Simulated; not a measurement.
**ClH₃InN: one molecule under many settings**

How do the results and run time of ClH₃InN respond when the settings are drawn wide?

Method: the settings change from run to run; program: unnamed code, Gaussian basis.

**1. The geometry**

The structure was relaxed beforehand with PBE0-D4 in a triple-zeta def2 set. In takes a core potential in def2 sets; no spin-orbit term is included.

SMILES `[NH2][InH][Cl]`, 6 atoms, charge 0, spin multiplicity 1.

Atoms are counted from 1 here; the program's logs count them from 0.

Bond lengths: N1–In2 1.995 Å, N1–H4 1.007 Å, N1–H5 1.008 Å, In2–Cl3 2.339 Å, In2–H6 1.693 Å. Angles: In2–N1–H4 121.6°, In2–N1–H5 118.5°, H4–N1–H5 111.0°, N1–In2–Cl3 109.2°, N1–In2–H6 131.5°, Cl3–In2–H6 119.1°.

Geometry (Å):

```csv
atom,x (Å),y (Å),z (Å)
N1,-1.0208,0.1881,-0.5041
In2,0.7921,0.1486,0.3279
Cl3,0.9908,-1.7710,1.6492
H4,-1.2194,0.7614,-1.3082
H5,-1.5582,-0.6645,-0.5268
H6,2.0575,1.2734,0.3158
```

**2. r2SCAN50/def2-SVP**

Set apart from the defaults: multiplicity 3, finite nuclei, D3(BJ) with three-body dispersion.

in.yaml

```yaml
crystal:
  periodic: [false, false, false]
  atoms:
    - {symbol: N, position_ang: [-1.020817, 0.188086, -0.504109]}
    - {symbol: In, position_ang: [0.792063, 0.148642, 0.327859]}
    - {symbol: Cl, position_ang: [0.990842, -1.771034, 1.649202]}
    - {symbol: H, position_ang: [-1.219397, 0.761364, -1.308183]}
    - {symbol: H, position_ang: [-1.558226, -0.664540, -0.526779]}
    - {symbol: H, position_ang: [2.057534, 1.273382, 0.315810]}
basis:
  gaussian: {orbitals: def2-SVP, nuclear_model: gaussian}
magnetization: {spin_polarized: true, initial_magnetization: 2}
hamiltonian: {xc: {name: r2SCAN50}, dispersion: d3bjatm}
output: {forces: true}
```

Launch:

```bash
dft run in.yaml --threads 2 --pin off --events-out ev --progress --plain --max-ram 20480MiB --backend cpu
```

Output:

```text
Functional definition: r2SCAN50
  name "r2SCAN50"
  cite "Bursch, Neugebauer, Ehlert & Grimme, J. Chem. Phys. 156, 134105 (2022) doi:10.1063/5.0086040"
  cite "Furness, Kaplan, Ning, Perdew & Sun, J. Phys. Chem. Lett. 11, 8208 (2020) doi:10.1021/acs.jpclett.0c02405"
  cite "Furness, Kaplan, Ning, Perdew & Sun, J. Phys. Chem. Lett. 11, 9248 (2020) doi:10.1021/acs.jpclett.0c03077"
  parent r2scan
  parameter a = 0.5
  parameter k0 = 0.174
  parameter k1 = 0.065
  parameter a1 = 4.9479
  exchange = (1 - a)*r2scan_x(k0 = k0, k1 = k1, a1 = a1) + a*exact_x
  correlation = r2scan_c
796 factors; integrals over basis functions are off by at most 1.2e-3 eV
mean field evaluation 1: about -19217.5160 eV, gradient 3.4e1 eV
mean field evaluation 2: about -19198.8215 eV, gradient 6.4e1 eV
mean field evaluation 4: about -19223.2299 eV, gradient 8.4e0 eV
mean field evaluation 8: about -19223.5547 eV, gradient 5.4e0 eV
mean field evaluation 16: about -19224.9479 eV, gradient 8.1e-2 eV
mean field -19224.94819894 eV, -706.5038151731 hartree, gradient 1.2e-5 eV, S^2 2.008898; 2 other end points of the search recorded, 0 dependent functions left out
the calculation of the forces begins
reference -19224.94821015 eV, -706.5038155852 hartree; 25, 23 occupied and 48, 50 virtual orbitals, 796 factors
Total energy: -19224.98845014 eV, -706.5052943774 hartree
Atom 0 at    -1.020817     0.188086    -0.504109 Å, force    -3.581095     0.258192    -0.956942 eV/Å
Atom 1 at     0.792063     0.148642     0.327859 Å, force     5.250916    -0.709666    -0.031027 eV/Å
Atom 2 at     0.990842    -1.771034     1.649202 Å, force    -0.444963    -0.234792     0.655156 eV/Å
Atom 3 at    -1.219397     0.761364    -1.308183 Å, force    -0.306675     0.309409    -0.329798 eV/Å
Atom 4 at    -1.558226    -0.664540    -0.526779 Å, force    -0.496907    -0.308504     0.012182 eV/Å
Atom 5 at     2.057534     1.273382     0.315810 Å, force    -0.421277     0.685362     0.650429 eV/Å
Dipole moment:    -1.321569     0.638592    -0.593784 e Å
```

Run time: 12 s. Hardware: 2 threads, shared host.

Largest force 5.299 eV/Å, dipole 7.61 D, ⟨S²⟩ 2.009.

**3. PBE0/def2-mTZVPP**

This run has multiplicity 3, restricted open-shell orbitals.

Changes to in.yaml since step 2:

```diff
@@ -10,5 +10,4 @@
 basis:
-  gaussian: {orbitals: def2-SVP, nuclear_model: gaussian}
-magnetization: {spin_polarized: true, initial_magnetization: 2}
-hamiltonian: {xc: {name: r2SCAN50}, dispersion: d3bjatm}
-output: {forces: true}
+  gaussian: {orbitals: def2-mTZVPP}
+magnetization: {spin_polarized: false, initial_magnetization: 2}
+hamiltonian: {xc: {name: PBE0}}
```

The command is unchanged.

Output:

```text
Functional definition: PBE0
  name "PBE0"
  cite "Adamo & Barone, J. Chem. Phys. 110, 6158 (1999) doi:10.1063/1.478522"
  cite "Perdew, Burke & Ernzerhof, Phys. Rev. Lett. 77, 3865 (1996) doi:10.1103/PhysRevLett.77.3865"
  parent pbe
  parameter a = 0.25
  parameter kappa = 0.804
  parameter beta = 0.06672455060314922
  exchange = (1 - a)*pbe_x(kappa = kappa, mu = beta*pi^2/3) + a*exact_x
  correlation = pbe_c(beta = beta)
1035 factors; integrals over basis functions are off by at most 1.3e-3 eV
mean field evaluation 1: about -19217.4179 eV, gradient 6.3e1 eV
mean field evaluation 2: about -19217.4347 eV, gradient 6.3e1 eV
mean field evaluation 4: about -19222.5738 eV, gradient 2.8e1 eV
mean field evaluation 8: about -19225.5615 eV, gradient 1.5e1 eV
mean field evaluation 16: about -19226.9899 eV, gradient 2.4e0 eV
mean field evaluation 32: about -19227.0870 eV, gradient 9.2e-6 eV
mean field evaluation 64: about -19212.2212 eV, gradient 2.2e1 eV
mean field evaluation 96: about -19227.0789 eV, gradient 1.1e0 eV
mean field -19227.08702392 eV, -706.5824155414 hartree, gradient 9.2e-6 eV, S^2 2.000000; 9 other end points of the search recorded, 0 dependent functions left out
reference -19227.08707547 eV, -706.5824174357 hartree; 25, 23 occupied and 77, 79 virtual orbitals, 1035 factors
Total energy: -19227.08707547 eV, -706.5824174357 hartree
```

Wall time 23 s (2 threads, shared host).

**4. B2PLYP/x2c-TZVPPall**

Changes to in.yaml since step 3:

```diff
@@ -10,4 +10,3 @@
 basis:
-  gaussian: {orbitals: def2-mTZVPP}
-magnetization: {spin_polarized: false, initial_magnetization: 2}
-hamiltonian: {xc: {name: PBE0}}
+  gaussian: {orbitals: x2c-TZVPPall}
+hamiltonian: {xc: {name: B2PLYP}}
```

Launched as before.

Output:

```text
Functional definition: B2PLYP
  name "B2PLYP"
  cite "Grimme, J. Chem. Phys. 124, 034108 (2006) doi:10.1063/1.2148954"
  cite "Becke, Phys. Rev. A 38, 3098 (1988) doi:10.1103/PhysRevA.38.3098"
  cite "Lee, Yang & Parr, Phys. Rev. B 37, 785 (1988) doi:10.1103/PhysRevB.37.785"
  parameter a = 0.53
  parameter c = 0.27
  exchange = (1 - a)*b88_x + a*exact_x
  correlation = (1 - c)*lyp_c + c*(mp2_os + mp2_ss)
1260 factors; integrals over basis functions are off by at most 8.4e-4 eV
mean field evaluation 1: about -174101.8174 eV, gradient 5.5e1 eV
mean field evaluation 2: about -174101.8532 eV, gradient 5.5e1 eV
mean field evaluation 4: about -174107.5965 eV, gradient 7.9e0 eV
mean field evaluation 8: about -174107.7391 eV, gradient 4.4e-1 eV
mean field evaluation 16: about -174107.7397 eV, gradient 2.6e-4 eV
mean field -174107.73966806 eV, -6398.3414183366 hartree, gradient 4.3e-6 eV, S^2 0.000000; 0 other end points of the search recorded, 0 dependent functions left out
24 core orbitals not correlated: weight in the atoms' cores, before any rotation towards them, 1.000 or more for the frozen orbitals, at most 0.000 for the correlated occupied ones
reference -174107.73982536 eV, -6398.3414241174 hartree; 14, 14 occupied and 137, 137 virtual orbitals, 1260 factors
second order -23.51214087 eV of doubles, -0.00000000 eV of singles
Total energy: -174114.08810340 eV, -6398.5747190322 hartree
Relativity: scalar
```

Run time: 16 s. Hardware: 2 threads, shared host.

**5. B3LYP/STO-3G**

Changes to in.yaml since step 4:

```diff
@@ -10,3 +10,4 @@
 basis:
-  gaussian: {orbitals: x2c-TZVPPall}
-hamiltonian: {xc: {name: B2PLYP}}
+  gaussian: {orbitals: STO-3G}
+hamiltonian: {xc: {name: B3LYP}}
+output: {forces: true}
```

Launched as before.

Output:

```text
Functional definition: B3LYP
  name "B3LYP"
  cite "Stephens, Devlin, Chabalowski & Frisch, J. Phys. Chem. 98, 11623 (1994) doi:10.1021/j100096a001"
  cite "Becke, Phys. Rev. A 38, 3098 (1988) doi:10.1103/PhysRevA.38.3098"
  cite "Lee, Yang & Parr, Phys. Rev. B 37, 785 (1988) doi:10.1103/PhysRevB.37.785"
  cite "Vosko, Wilk & Nusair, Can. J. Phys. 58, 1200 (1980) doi:10.1139/p80-159"
  parameter a0 = 0.2
  parameter ax = 0.72
  parameter ac = 0.81
  exchange = (1 - a0 - ax)*slater_x + ax*b88_x + a0*exact_x
  correlation = (1 - ac)*vwn_rpa_c + ac*lyp_c
572 factors; integrals over basis functions are off by at most 2.9e-5 eV
mean field evaluation 1: about -168597.5978 eV, gradient 2.7e1 eV
mean field evaluation 2: about -168588.9446 eV, gradient 6.0e1 eV
mean field evaluation 4: about -168600.5161 eV, gradient 1.3e0 eV
mean field evaluation 8: about -168600.4886 eV, gradient 7.8e-3 eV
mean field -168600.48864007 eV, -6195.9536760066 hartree, gradient 8.9e-6 eV, S^2 0.000000; 0 other end points of the search recorded, 0 dependent functions left out
the calculation of the forces begins
reference -168600.48882398 eV, -6195.9536827653 hartree; 38, 38 occupied and 6, 6 virtual orbitals, 572 factors
Total energy: -168600.48882398 eV, -6195.9536827653 hartree
Atom 0 at    -1.020817     0.188086    -0.504109 Å, force     4.598851     0.181434     2.932626 eV/Å
Atom 1 at     0.792063     0.148642     0.327859 Å, force    -1.055150     1.071821    -0.884456 eV/Å
Atom 2 at     0.990842    -1.771034     1.649202 Å, force    -0.112932     0.616918    -0.431803 eV/Å
Atom 3 at    -1.219397     0.761364    -1.308183 Å, force    -0.632733     0.884216    -1.419238 eV/Å
Atom 4 at    -1.558226    -0.664540    -0.526779 Å, force    -1.221886    -1.300364    -0.254488 eV/Å
Atom 5 at     2.057534     1.273382     0.315810 Å, force    -1.576150    -1.454024     0.057359 eV/Å
Dipole moment:    -0.182786     0.462666    -0.575857 e Å
```

It took 2.5 s on 2 threads, shared host.

Largest force 5.457 eV/Å, dipole 3.66 D.

**6. B2PLYP/def2-mTZVPP**

Set apart from the defaults: relativity set to none.

Changes to in.yaml since step 5:

```diff
@@ -10,4 +10,4 @@
 basis:
-  gaussian: {orbitals: STO-3G}
-hamiltonian: {xc: {name: B3LYP}}
+  gaussian: {orbitals: def2-mTZVPP}
+hamiltonian: {xc: {name: B2PLYP}, pseudopotentials: {relativity: none}}
 output: {forces: true}
```

Launched as before.

Output:

```text
Functional definition: B2PLYP
  name "B2PLYP"
  cite "Grimme, J. Chem. Phys. 124, 034108 (2006) doi:10.1063/1.2148954"
  cite "Becke, Phys. Rev. A 38, 3098 (1988) doi:10.1103/PhysRevA.38.3098"
  cite "Lee, Yang & Parr, Phys. Rev. B 37, 785 (1988) doi:10.1103/PhysRevB.37.785"
  parameter a = 0.53
  parameter c = 0.27
  exchange = (1 - a)*b88_x + a*exact_x
  correlation = (1 - c)*lyp_c + c*(mp2_os + mp2_ss)
1035 factors; integrals over basis functions are off by at most 1.3e-3 eV
mean field evaluation 1: about -19215.6517 eV, gradient 5.2e1 eV
mean field evaluation 2: about -19215.6749 eV, gradient 5.1e1 eV
mean field evaluation 4: about -19220.8497 eV, gradient 6.7e0 eV
mean field evaluation 8: about -19220.9677 eV, gradient 2.8e-1 eV
mean field evaluation 16: about -19220.9681 eV, gradient 7.5e-5 eV
mean field -19220.96807368 eV, -706.3575482677 hartree, gradient 3.4e-6 eV, S^2 0.000000; 0 other end points of the search recorded, 0 dependent functions left out
10 core orbitals not correlated: weight in the atoms' cores, before any rotation towards them, 1.000 or more for the frozen orbitals, at most 0.000 for the correlated occupied ones
reference -19220.96824057 eV, -706.3575544007 hartree; 14, 14 occupied and 78, 78 virtual orbitals, 1035 factors
second order -16.14390993 eV of doubles, -0.00000000 eV of singles
the calculation of the forces begins
Total energy: -19225.32709625 eV, -706.5177393924 hartree
Atom 0 at    -1.020817     0.188086    -0.504109 Å, force    -0.335324     0.050728    -0.113781 eV/Å
Atom 1 at     0.792063     0.148642     0.327859 Å, force     0.371769     0.268054    -0.023095 eV/Å
Atom 2 at     0.990842    -1.771034     1.649202 Å, force     0.046597    -0.333881     0.240718 eV/Å
Atom 3 at    -1.219397     0.761364    -1.308183 Å, force    -0.043748     0.014745    -0.061286 eV/Å
Atom 4 at    -1.558226    -0.664540    -0.526779 Å, force    -0.056047    -0.033874    -0.037690 eV/Å
Atom 5 at     2.057534     1.273382     0.315810 Å, force     0.016752     0.034227    -0.004865 eV/Å
Dipole moment:    -0.072764     0.432509    -0.489530 e Å
```

It took 11 s on 2 threads, shared host.

Largest force 0.459 eV/Å, dipole 3.16 D.

(Continued in part 2 of 2.)
